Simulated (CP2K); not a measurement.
RuRh:

```
Rh Ru
1.0
     2.70942    0.00000    0.00000
    -1.35471    2.34642    0.00000
     0.00000    0.00000    4.29837
Rh Ru
1 1
Direct
  0.66667 0.33333 0.00000
  0.00000 0.00000 0.50000
```

The cell comes from a database or a generator and needn't be the stable form of this composition.

| Property | Result |
| --- | --- |
| Program | CP2K 2026.2 |
| Task | single point |
| Functional | PBEsol |
| Potentials or basis | POTENTIAL_UZH Rh GTH-PBE-q17, Ru GTH-PBE-q16; TZVP-MOLOPT-PBE-GTH basis |
| Density cutoff | 6123 eV |
| k mesh | 11 × 11 × 6 |
| Occupations | fermi-dirac, width 0.05 eV |
| Spin | no spin polarisation |

On this cell: pressure -3.0 GPa; largest force under 0.003 eV/Å; band gap on the k mesh none (metal or under the smearing width).

The same run follows on a disturbed copy (atoms moved at random, drawn with an rms of 0.05 Å):

```
Rh Ru
1.0
     2.70942    0.00000    0.00000
    -1.35471    2.34642    0.00000
     0.00000    0.00000    4.29837
Rh Ru
1 1
Direct
  0.64556 0.34911 0.99522
  0.00491 0.99888 0.50033
```

Task: What does the disturbed cell give?

Result: The energy (extrapolated to zero smearing) moves by +18.5 meV/atom; pressure -2.4 GPa; largest force 0.726 eV/Å; band gap on the k mesh none (metal or under the smearing width).

Forces on the atoms (eV/Å):
```
Rh   0.623 -0.272  0.254
Ru  -0.624  0.272 -0.254
```

Stress tensor (GPa, compression positive):
```
-3.32  1.05  0.33
 1.05 -2.45 -0.12
 0.33 -0.12 -1.48
```

Caveats: the potentials were made for another functional, which shifts forces and pressure; the basis of atomic orbitals isn't converged, which shifts pressures, moduli and gaps.

Cost: of two timed runs behind this (PBEsol single point; inputs of 2 atoms), the shorter took 2.4 min of wall time and the longer 3.5 min, on one thread of Arm Neoverse V2. Launch command: `OMP_NUM_THREADS=1 cp2k.psmp -i rurh_scf.inp -o rurh_scf.out`. The hosts were shared with other jobs.
